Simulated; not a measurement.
**C5H8O2S: a spread of methods and bases**

Aim: run C5H8O2S under a spread of inputs, and see what each costs and gives.

Program: an electronic-structure code, Gaussian basis. Level of theory: the settings change from run to run. These are calculated values, not measurements.

## (1) The molecule

The geometry comes from an earlier relaxation with PBE0-D4 in a triple-zeta def2 set; it is a stationary point, not always the lowest conformer.

SMILES `CC1=CCS(=O)(=O)C1`, 16 atoms, charge 0, spin multiplicity 1.

Atoms are counted from 1 here; the program's logs count them from 0.

Bond lengths: C1–C2 1.487 Å, C1–H9 1.095 Å, C1–H10 1.095 Å, C1–H11 1.091 Å, C2–C3 1.333 Å, C2–C8 1.497 Å, C3–C4 1.490 Å, C3–H12 1.085 Å, C4–S5 1.800 Å, C4–H13 1.092 Å, C4–H14 1.093 Å, S5–O6 1.437 Å, S5–O7 1.436 Å, S5–C8 1.798 Å, C8–H15 1.092 Å, C8–H16 1.093 Å. Angles: C2–C1–H9 110.7°, C2–C1–H10 111.0°, C2–C1–H11 111.3°, H9–C1–H10 106.8°, H9–C1–H11 108.4°, H10–C1–H11 108.4°, C1–C2–C3 125.5°, C1–C2–C8 119.2°, C3–C2–C8 115.3°, C2–C3–C4 117.6°, C2–C3–H12 122.2°, C4–C3–H12 120.2°, C3–C4–S5 103.7°, C3–C4–H13 114.0°, C3–C4–H14 113.7°, S5–C4–H13 107.4°, S5–C4–H14 108.2°, H13–C4–H14 109.3° and more.

## (2) PBEsol/def2-SVP

Options: atoms shaken by 0.08 Å, D3(BJ) with three-body dispersion, high accuracy.

File in.yaml:

```yaml
crystal:
  periodic: [false, false, false]
  atoms:
    - {symbol: C, position_ang: [2.253140, 0.308875, 0.348263]}
    - {symbol: C, position_ang: [0.828073, 0.007465, 0.168832]}
    - {symbol: C, position_ang: [0.358386, -1.049523, -0.614531]}
    - {symbol: C, position_ang: [-1.196361, -0.958820, -0.765610]}
    - {symbol: S, position_ang: [-2.012404, 0.680188, -0.095518]}
    - {symbol: O, position_ang: [-1.991603, 1.508717, -1.265857]}
    - {symbol: O, position_ang: [-2.908709, 0.176226, 1.031181]}
    - {symbol: C, position_ang: [-0.322103, 0.918032, 0.859479]}
    - {symbol: H, position_ang: [2.418056, 1.342444, 0.003048]}
    - {symbol: H, position_ang: [2.395386, 0.049676, 1.450705]}
    - {symbol: H, position_ang: [2.904150, -0.463821, -0.164010]}
    - {symbol: H, position_ang: [0.900225, -1.620693, -1.286376]}
    - {symbol: H, position_ang: [-1.647506, -1.171589, -1.842094]}
    - {symbol: H, position_ang: [-1.499193, -1.802101, -0.125819]}
    - {symbol: H, position_ang: [-0.008128, 1.899446, 0.624968]}
    - {symbol: H, position_ang: [-0.338185, 0.566663, 1.795224]}
basis:
  gaussian: {orbitals: def2-SVP}
hamiltonian: {xc: {name: PBEsol}, dispersion: d3bjatm}
accuracy: high
output: {forces: true}
```

Started as:

```console
$ dft run in.yaml --threads 2 --pin off --events-out ev --progress --plain --max-ram 20480MiB --backend cpu
```

What it wrote, shortened:

```text
Functional definition: PBEsol
  name "PBEsol"
  cite "Perdew et al., Phys. Rev. Lett. 100, 136406 (2008) doi:10.1103/PhysRevLett.100.136406"
  cite "Perdew, Burke & Ernzerhof, Phys. Rev. Lett. 77, 3865 (1996) doi:10.1103/PhysRevLett.77.3865"
  parent pbesol
[...]
3796 factors; integrals over basis functions are off by at most 1.0e-8 eV
[...]
mean field -20160.73439707 eV, -740.8933236557 hartree, gradient 8.1e-8 eV, S^2 0.000000; 0 other end points of the search recorded, 0 dependent functions left out
[...]
reference -20160.73440073 eV, -740.8933237904 hartree; 35, 35 occupied and 121, 121 virtual orbitals, 3796 factors
Total energy: -20160.91594349 eV, -740.8999953637 hartree
Atom 0 at     2.253140     0.308875     0.348263 Å, force     0.059380    -1.444865     1.229430 eV/Å
Atom 1 at     0.828073     0.007465     0.168832 Å, force    -2.971278    -1.546056    -1.776657 eV/Å
Atom 2 at     0.358386    -1.049523    -0.614531 Å, force    -3.459696     5.337652     2.178049 eV/Å
Atom 3 at    -1.196361    -0.958820    -0.765610 Å, force     0.017844    -1.464643    -1.517687 eV/Å
Atom 4 at    -2.012404     0.680188    -0.095518 Å, force     4.551690    -6.493383     4.436423 eV/Å
Atom 5 at    -1.991603     1.508717    -1.265857 Å, force    -1.479754     2.606301    -1.742308 eV/Å
Atom 6 at    -2.908709     0.176226     1.031181 Å, force    -0.271345     1.903564    -2.143685 eV/Å
Atom 7 at    -0.322103     0.918032     0.859479 Å, force     1.530973    -0.877292    -6.082578 eV/Å
Atom 8 at     2.418056     1.342444     0.003048 Å, force     0.663182     0.280058     0.421226 eV/Å
Atom 9 at     2.395386     0.049676     1.450705 Å, force     0.619172     1.109673    -0.518828 eV/Å
Atom 10 at     2.904150    -0.463821    -0.164010 Å, force    -0.429769     0.712176    -0.063808 eV/Å
Atom 11 at     0.900225    -1.620693    -1.286376 Å, force     1.662614    -1.673713    -1.511905 eV/Å
Atom 12 at    -1.647506    -1.171589    -1.842094 Å, force     0.922869     0.435533     1.591232 eV/Å
Atom 13 at    -1.499193    -1.802101    -0.125819 Å, force    -1.024101    -0.079598     0.293568 eV/Å
Atom 14 at    -0.008128     1.899446     0.624968 Å, force     0.408758     2.114059     0.444129 eV/Å
Atom 15 at    -0.338185     0.566663     1.795224 Å, force    -0.800539    -0.919465     4.763399 eV/Å
Dipole moment:     0.666391    -0.153835     0.000934 e Å
```

It took 12 s on 2 threads of AMD EPYC 7R13, shared host.

Largest force 9.086 eV/Å, dipole 3.28 D.

## (3) rPW86-PBE/6-31G*

Options: coordinates scaled by 0.92, finite nuclei, D4 dispersion.

File in.yaml:

```yaml
crystal:
  periodic: [false, false, false]
  atoms:
    - {symbol: C, position_ang: [2.023939, 0.244225, 0.310596]}
    - {symbol: C, position_ang: [0.695920, -0.005310, 0.096933]}
    - {symbol: C, position_ang: [0.244832, -0.894918, -0.616375]}
    - {symbol: C, position_ang: [-1.118007, -0.995282, -0.720768]}
    - {symbol: S, position_ang: [-1.669108, 0.409266, -0.037599]}
    - {symbol: O, position_ang: [-1.877408, 1.290044, -1.001190]}
    - {symbol: O, position_ang: [-2.615895, 0.159869, 0.849733]}
    - {symbol: C, position_ang: [-0.244732, 0.788855, 0.713759]}
    - {symbol: H, position_ang: [2.265868, 1.173025, 0.006047]}
    - {symbol: H, position_ang: [2.248217, 0.191413, 1.290842]}
    - {symbol: H, position_ang: [2.601188, -0.411949, -0.182401]}
    - {symbol: H, position_ang: [0.833814, -1.527277, -1.115234]}
    - {symbol: H, position_ang: [-1.455191, -1.021877, -1.666849]}
    - {symbol: H, position_ang: [-1.507273, -1.767470, -0.207945]}
    - {symbol: H, position_ang: [-0.085670, 1.772823, 0.584814]}
    - {symbol: H, position_ang: [-0.340477, 0.594562, 1.695646]}
basis:
  gaussian: {orbitals: "6-31G*", nuclear_model: gaussian}
hamiltonian: {xc: {name: rPW86-PBE}, dispersion: d4}
```

Same command.

What it wrote:

```text
Functional definition: rPW86-PBE
  name "rPW86-PBE"
  cite "Murray, Lee & Langreth, J. Chem. Theory Comput. 5, 2754 (2009) doi:10.1021/ct900365q"
  cite "Perdew, Burke & Ernzerhof, Phys. Rev. Lett. 77, 3865 (1996) doi:10.1103/PhysRevLett.77.3865"
  parent pbe
  exchange = rpw86_x
  correlation = pbe_c
1659 factors; their error is unknown
mean field evaluation 1: about -20242.8699 eV, gradient 1.1e2 eV
mean field evaluation 2: about -20219.6237 eV, gradient 1.5e2 eV
mean field evaluation 4: about -20265.1625 eV, gradient 8.3e0 eV
mean field evaluation 8: about -20265.3041 eV, gradient 3.6e-1 eV
mean field evaluation 16: about -20265.1947 eV, gradient 7.4e-4 eV
mean field -20265.19470362 eV, -744.7321691156 hartree, gradient 1.1e-5 eV, S^2 0.000000; 0 other end points of the search recorded, 0 dependent functions left out
reference -20265.19478907 eV, -744.7321722561 hartree; 35, 35 occupied and 105, 105 virtual orbitals, 1659 factors
Total energy: -20265.74074369 eV, -744.7522357182 hartree
```

Run time: 6 s. Hardware: 2 threads of AMD EPYC 7R13, shared host.

## (4) CCSD/6-31++G**

Set apart from the defaults: multiplicity 3, atoms shaken by 0.03 Å, high accuracy.

File in.yaml:

```yaml
crystal:
  periodic: [false, false, false]
  atoms:
    - {symbol: C, position_ang: [2.241372, 0.264879, 0.309943]}
    - {symbol: C, position_ang: [0.777431, -0.024493, 0.101406]}
    - {symbol: C, position_ang: [0.263381, -0.984457, -0.707217]}
    - {symbol: C, position_ang: [-1.223444, -1.002855, -0.759443]}
    - {symbol: S, position_ang: [-1.805960, 0.429367, -0.038430]}
    - {symbol: O, position_ang: [-1.964435, 1.350229, -1.061504]}
    - {symbol: O, position_ang: [-2.816001, 0.221003, 0.941483]}
    - {symbol: C, position_ang: [-0.236460, 0.832434, 0.825100]}
    - {symbol: H, position_ang: [2.404797, 1.275061, -0.026181]}
    - {symbol: H, position_ang: [2.437721, 0.243806, 1.428177]}
    - {symbol: H, position_ang: [2.808666, -0.438556, -0.225347]}
    - {symbol: H, position_ang: [0.940668, -1.693093, -1.224211]}
    - {symbol: H, position_ang: [-1.538993, -1.097860, -1.827119]}
    - {symbol: H, position_ang: [-1.645050, -1.909623, -0.274852]}
    - {symbol: H, position_ang: [-0.076188, 1.950934, 0.602477]}
    - {symbol: H, position_ang: [-0.350415, 0.656647, 1.816371]}
basis:
  gaussian: {orbitals: "6-31++G**"}
magnetization: {spin_polarized: true, initial_magnetization: 2}
hamiltonian: {xc: {name: HF}}
correlation: {method: ccsd}
accuracy: high
```

Started as:

```console
$ dft run in.yaml --threads 2 --pin off --events-out ev --progress --plain --max-ram 20480MiB --backend cuda --devices 0, --max-vram 18GiB
```

What it wrote, shortened:

```text
Functional definition: HF
  name "HF"
  cite "Fock, Z. Phys. 61, 126 (1930) doi:10.1007/BF01340294"
  parent pbe
[...]
4402 factors; integrals over basis functions are off by at most 4.5e-9 eV
[...]
mean field -20164.20016807 eV, -741.0206883908 hartree, gradient 2.3e-8 eV, S^2 2.025426; 3 other end points of the search recorded, 0 dependent functions left out
determinant -20164.20016807 eV, -741.0206883908 hartree, with singles and doubles -20197.22957195 eV, -742.2344965953 hartree
determinant -20161.79252113 eV, -740.9322089976 hartree, with singles and doubles -20195.05894219 eV, -742.1547274230 hartree
determinant -20161.03631498 eV, -740.9044189341 hartree, with singles and doubles -20194.28828871 eV, -742.1264064298 hartree
12 core orbitals not correlated: weight in the atoms' cores, before any rotation towards them, 1.000 or more for the frozen orbitals, at most 0.000 for the correlated occupied ones
reference -20164.20016807 eV, -741.0206883908 hartree; 24, 22 occupied and 168, 170 virtual orbitals, 4402 factors
second order -31.37156051 eV of doubles, -0.00000000 eV of singles
cycle   1  -32.94415058 eV  change   -8.3e-1 eV  update   4.1e-2
[...]
cycle  25  -33.00955591 eV  change   -5.1e-9 eV  update   4.2e-9
Total energy: -20197.20972399 eV, -742.2337671960 hartree
```

Wall time 18 s (1 × H100 (card shared with other runs) with 2 threads of AMD EPYC 7R13, shared host); peak host memory 1.9 GiB.

⟨S²⟩ 2.025, T1 0.016.

## (5) CCSD(T)/x2c-TZVPPall

Options: unrestricted orbitals.

File in.yaml:

```yaml
crystal:
  periodic: [false, false, false]
  atoms:
    - {symbol: C, position_ang: [2.199934, 0.265462, 0.337604]}
    - {symbol: C, position_ang: [0.756435, -0.005772, 0.105362]}
    - {symbol: C, position_ang: [0.266121, -0.972737, -0.669973]}
    - {symbol: C, position_ang: [-1.215225, -1.081828, -0.783443]}
    - {symbol: S, position_ang: [-1.814248, 0.444854, -0.040868]}
    - {symbol: O, position_ang: [-2.040661, 1.402221, -1.088250]}
    - {symbol: O, position_ang: [-2.843364, 0.173770, 0.923623]}
    - {symbol: C, position_ang: [-0.266013, 0.857451, 0.775825]}
    - {symbol: H, position_ang: [2.462900, 1.275028, 0.006573]}
    - {symbol: H, position_ang: [2.443714, 0.208057, 1.403089]}
    - {symbol: H, position_ang: [2.827378, -0.447770, -0.198262]}
    - {symbol: H, position_ang: [0.906320, -1.660084, -1.212211]}
    - {symbol: H, position_ang: [-1.581730, -1.110735, -1.811792]}
    - {symbol: H, position_ang: [-1.638340, -1.921164, -0.226027]}
    - {symbol: H, position_ang: [-0.093119, 1.926982, 0.635667]}
    - {symbol: H, position_ang: [-0.370084, 0.646263, 1.843093]}
basis:
  gaussian: {orbitals: x2c-TZVPPall}
magnetization: {spin_polarized: true, initial_magnetization: 0}
hamiltonian: {xc: {name: HF}}
correlation: {method: ccsd_t}
```

Same command.

What it wrote, shortened:

```text
Functional definition: HF
  name "HF"
  cite "Fock, Z. Phys. 61, 126 (1930) doi:10.1007/BF01340294"
  parent pbe
[...]
2244 factors; integrals over basis functions are off by at most 1.0e-3 eV
[...]
mean field -20207.64535505 eV, -742.6172695643 hartree, gradient 2.4e-6 eV, S^2 0.000000; 2 other end points of the search recorded, 0 dependent functions left out
12 core orbitals not correlated: weight in the atoms' cores, before any rotation towards them, 1.000 or more for the frozen orbitals, at most 0.000 for the correlated occupied ones
reference -20207.64535505 eV, -742.6172695643 hartree; 23, 23 occupied and 336, 336 virtual orbitals, 2244 factors
second order -40.38225633 eV of doubles, -0.00000000 eV of singles
cycle   1  -40.07024264 eV  change    3.1e-1 eV  update   1.6e-1
[...]
cycle  10  -41.35186751 eV  change   -9.6e-7 eV  update   1.6e-5
perturbative correction -1.92580971 eV, -0.0707722017 hartree
Total energy: -20250.92303228 eV, -744.2076948677 hartree
Relativity: scalar
```

It took 4 min on 1 × H100 (card shared with other runs) with 2 threads of AMD EPYC 7R13, shared host; peak host memory 1.8 GiB.

⟨S²⟩ 0.000, T1 0.015.

## (6) MP2/def2-mTZVPP

This run has unrestricted orbitals, finite nuclei, high accuracy.

in.yaml, as its differences from that of step 5:

```diff
@@ -20,5 +20,7 @@
 basis:
-  gaussian: {orbitals: x2c-TZVPPall}
+  gaussian: {orbitals: def2-mTZVPP, nuclear_model: gaussian}
 magnetization: {spin_polarized: true, initial_magnetization: 0}
 hamiltonian: {xc: {name: HF}}
-correlation: {method: ccsd_t}
+correlation: {method: mp2}
+accuracy: high
+output: {forces: true}
```

Started as:

```console
$ dft run in.yaml --threads 2 --pin off --events-out ev --progress --plain --max-ram 20480MiB --backend cpu
```

What it wrote, shortened:

```text
Functional definition: HF
  name "HF"
  cite "Fock, Z. Phys. 61, 126 (1930) doi:10.1007/BF01340294"
  parent pbe
[...]
4519 factors; integrals over basis functions are off by at most 2.5e-8 eV
[...]
mean field -20171.47648582 eV, -741.2880881361 hartree, gradient 4.9e-8 eV, S^2 0.000000; 2 other end points of the search recorded, 0 dependent functions left out
12 core orbitals not correlated: weight in the atoms' cores, before any rotation towards them, 1.000 or more for the frozen orbitals, at most 0.000 for the correlated occupied ones
reference -20171.47648582 eV, -741.2880881361 hartree; 23, 23 occupied and 175, 175 virtual orbitals, 4519 factors
second order -34.87123010 eV of doubles, -0.00000000 eV of singles
[...]
Total energy: -20206.34771592 eV, -742.5695822056 hartree
Atom 0 at     2.199934     0.265462     0.337604 Å, force     0.372575     0.148929     0.086754 eV/Å
[...]
Atom 6 at    -2.843364     0.173770     0.923623 Å, force    -1.725848    -0.511289     1.667960 eV/Å
Atom 7 at    -0.266013     0.857451     0.775825 Å, force     0.307328     0.248667     0.382714 eV/Å
Atom 8 at     2.462900     1.275028     0.006573 Å, force    -0.040098    -0.107650     0.005224 eV/Å
Atom 9 at     2.443714     0.208057     1.403089 Å, force    -0.051045    -0.017439    -0.105045 eV/Å
Atom 10 at     2.827378    -0.447770    -0.198262 Å, force    -0.047879     0.040789     0.028327 eV/Å
Atom 11 at     0.906320    -1.660084    -1.212211 Å, force    -0.027550     0.048370     0.021110 eV/Å
Atom 12 at    -1.581730    -1.110735    -1.811792 Å, force     0.017427     0.042554     0.041929 eV/Å
Atom 13 at    -1.638340    -1.921164    -0.226027 Å, force     0.022821     0.053060    -0.002480 eV/Å
Atom 14 at    -0.093119     1.926982     0.635667 Å, force    -0.020239    -0.037283    -0.032828 eV/Å
Atom 15 at    -0.370084     0.646263     1.843093 Å, force    -0.017114    -0.013118    -0.041580 eV/Å
Dipole moment:     0.939480    -0.416893     0.060660 e Å
```

It took 99 s on 2 threads of AMD EPYC 7R13, shared host; peak memory 2.1 GiB.

Largest force 2.461 eV/Å, dipole 4.95 D, ⟨S²⟩ 0.000.

## (7) B3LYP5/cc-pVTZ-DK

Set apart from the defaults: a point charge of 0.50 e beside it.

in.yaml, as its differences from that of step 6:

```diff
@@ -20,7 +20,3 @@
 basis:
-  gaussian: {orbitals: def2-mTZVPP, nuclear_model: gaussian}
-magnetization: {spin_polarized: true, initial_magnetization: 0}
-hamiltonian: {xc: {name: HF}}
-correlation: {method: mp2}
-accuracy: high
-output: {forces: true}
+  gaussian: {orbitals: cc-pVTZ-DK, point_charges: [{charge: 0.50, position_ang: [7.762, 0.179, 0.558]}]}
+hamiltonian: {xc: {name: B3LYP5}}
```

Started as:

```console
$ dft run in.yaml --threads 2 --pin off --events-out ev --progress --plain --max-ram 20480MiB --backend cuda --devices 0, --max-vram 18GiB
```

What it wrote, shortened:

```text
Functional definition: B3LYP5
  name "B3LYP5"
  cite "Stephens, Devlin, Chabalowski & Frisch, J. Phys. Chem. 98, 11623 (1994) doi:10.1021/j100096a001"
  cite "Becke, Phys. Rev. A 38, 3098 (1988) doi:10.1103/PhysRevA.38.3098"
  cite "Lee, Yang & Parr, Phys. Rev. B 37, 785 (1988) doi:10.1103/PhysRevB.37.785"
  cite "Vosko, Wilk & Nusair, Can. J. Phys. 58, 1200 (1980) doi:10.1139/p80-159"
[...]
1925 factors; their error is unknown
[...]
mean field -20275.23066369 eV, -745.1009838455 hartree, gradient 3.4e-5 eV, S^2 0.000000; 0 other end points of the search recorded, 0 dependent functions left out
reference -20275.23094377 eV, -745.1009941383 hartree; 35, 35 occupied and 321, 321 virtual orbitals, 1925 factors
Total energy: -20275.23094377 eV, -745.1009941383 hartree
Relativity: scalar
```

Run time: 3 s. Hardware: 1 × H100 (card shared with other runs) with 2 threads of AMD EPYC 7R13, shared host.

## (8) PBE-QIDH/cc-pVTZ-DK

This run has atoms shaken by 0.03 Å.

File in.yaml:

```yaml
crystal:
  periodic: [false, false, false]
  atoms:
    - {symbol: C, position_ang: [2.216548, 0.217439, 0.391583]}
    - {symbol: C, position_ang: [0.747286, 0.041586, 0.082359]}
    - {symbol: C, position_ang: [0.295145, -0.976798, -0.655498]}
    - {symbol: C, position_ang: [-1.205429, -1.111994, -0.815823]}
    - {symbol: S, position_ang: [-1.797259, 0.417811, -0.041733]}
    - {symbol: O, position_ang: [-2.065502, 1.381760, -1.101235]}
    - {symbol: O, position_ang: [-2.858718, 0.207741, 0.886899]}
    - {symbol: C, position_ang: [-0.263220, 0.853074, 0.764859]}
    - {symbol: H, position_ang: [2.506184, 1.259274, -0.050237]}
    - {symbol: H, position_ang: [2.406307, 0.178526, 1.413431]}
    - {symbol: H, position_ang: [2.791080, -0.488372, -0.200011]}
    - {symbol: H, position_ang: [0.901367, -1.700460, -1.218296]}
    - {symbol: H, position_ang: [-1.604702, -1.063596, -1.864321]}
    - {symbol: H, position_ang: [-1.610227, -1.876601, -0.182847]}
    - {symbol: H, position_ang: [-0.113264, 1.909622, 0.633578]}
    - {symbol: H, position_ang: [-0.371844, 0.629975, 1.818993]}
basis:
  gaussian: {orbitals: cc-pVTZ-DK}
hamiltonian: {xc: {name: PBE-QIDH}}
output: {forces: true}
```

Same command.

What it wrote, shortened:

```text
Functional definition: PBE-QIDH
  name "PBE-QIDH"
  cite "Brémond, Sancho-García, Pérez-Jiménez & Adamo, J. Chem. Phys. 141, 031101 (2014) doi:10.1063/1.4890314"
  cite "Perdew, Burke & Ernzerhof, Phys. Rev. Lett. 77, 3865 (1996) doi:10.1103/PhysRevLett.77.3865"
[...]
2061 factors; integrals over basis functions are off by at most 1.2e-3 eV
[...]
mean field -20248.16035340 eV, -744.1061682914 hartree, gradient 3.9e-6 eV, S^2 0.000000; 0 other end points of the search recorded, 0 dependent functions left out
12 core orbitals not correlated: weight in the atoms' cores, before any rotation towards them, 1.000 or more for the frozen orbitals, at most 0.000 for the correlated occupied ones
reference -20248.16036549 eV, -744.1061687358 hartree; 23, 23 occupied and 321, 321 virtual orbitals, 2061 factors
second order -45.78365069 eV of doubles, -0.00000000 eV of singles
[...]
Atom 6 at    -2.858718     0.207741     0.886899 Å, force    -0.508134    -0.634590     1.094784 eV/Å
Atom 7 at    -0.263220     0.853074     0.764859 Å, force    -0.423191     0.143933     0.096795 eV/Å
Atom 8 at     2.506184     1.259274    -0.050237 Å, force    -0.293691    -1.712640     1.184189 eV/Å
Atom 9 at     2.406307     0.178526     1.413431 Å, force     0.501516    -0.045479     1.646037 eV/Å
Atom 10 at     2.791080    -0.488372    -0.200011 Å, force     0.068247    -0.178358     0.372049 eV/Å
Atom 11 at     0.901367    -1.700460    -1.218296 Å, force    -0.013982     0.599897     0.568640 eV/Å
Atom 12 at    -1.604702    -1.063596    -1.864321 Å, force     0.457279    -0.416979     1.152815 eV/Å
Atom 13 at    -1.610227    -1.876601    -0.182847 Å, force    -0.291267    -0.730222    -0.193100 eV/Å
Atom 14 at    -0.113264     1.909622     0.633578 Å, force    -0.043519     0.455180    -0.022817 eV/Å
Atom 15 at    -0.371844     0.629975     1.818993 Å, force     0.080271    -0.067064     0.171539 eV/Å
Dipole moment:     1.005341    -0.474495     0.114991 e Å
```

It took 9.5 s on 1 × H100 (card shared with other runs) with 2 threads of AMD EPYC 7R13, shared host; peak host memory 2 GiB.

Largest force 4.358 eV/Å, dipole 5.37 D.

[end of part 1 of 2]
